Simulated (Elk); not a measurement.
## MgO under changes of volume

One of the cells (9.406 Å³/atom); the others are scaled copies at fixed shape and fractional positions:

```
Mg O
1.0
     0.00000    2.11089    2.11089
     2.11089    0.00000    2.11089
     2.11089    2.11089    0.00000
Mg O
1 1
Direct
  0.00000 0.00000 0.00000
  0.50000 0.50000 0.50000
```


```yaml
Program: Elk 11.2.3 (patched build)
Functional: PBEsol
Potentials_or_basis: APW+lo converged
rgkmax: 10
k_mesh: 11 × 11 × 11
Occupations: fermi-dirac, width 0.05 eV
Spin: no spin polarisation
```

```tsv
volume (Å³/atom)	energy over the lowest point (meV/atom)	gap on the mesh (eV)
8.668	?	?
8.853	14.63	5.17
9.037	5.63	4.96
9.406	0.00	4.57
9.590	2.58	4.39
9.775	8.31	4.21
```

Q: What does the run at 8.668 Å³/atom give?

A: Energy over the lowest point 28.33 meV/atom; gap on the mesh 5.39 eV.

Worked out: A Birch-Murnaghan fit of order 3 (a polynomial in V^(-2/3)) to the other rows has its minimum at 9.36 Å³/atom with B0 = V·E''(V) = 157 GPa and B' = 4.3. It gives 28.46 meV/atom at 8.668 Å³/atom, against the run's 28.33. A straight line through the other rows of the gap, of slope -9.68 eV per unit of ln V (its deformation potential), extrapolates to 5.37 eV, against the run's 5.39.

Energies are extrapolated to zero smearing.

Run times: 6 timed runs behind this (PBEsol equation of state; inputs of 2 atoms) needed 21 to 25 s of wall time each (median 24 s), on 4 threads of Arm Neoverse V2. Launch command: `OMP_NUM_THREADS=4 elk`. The hosts were shared, so the times are rough.
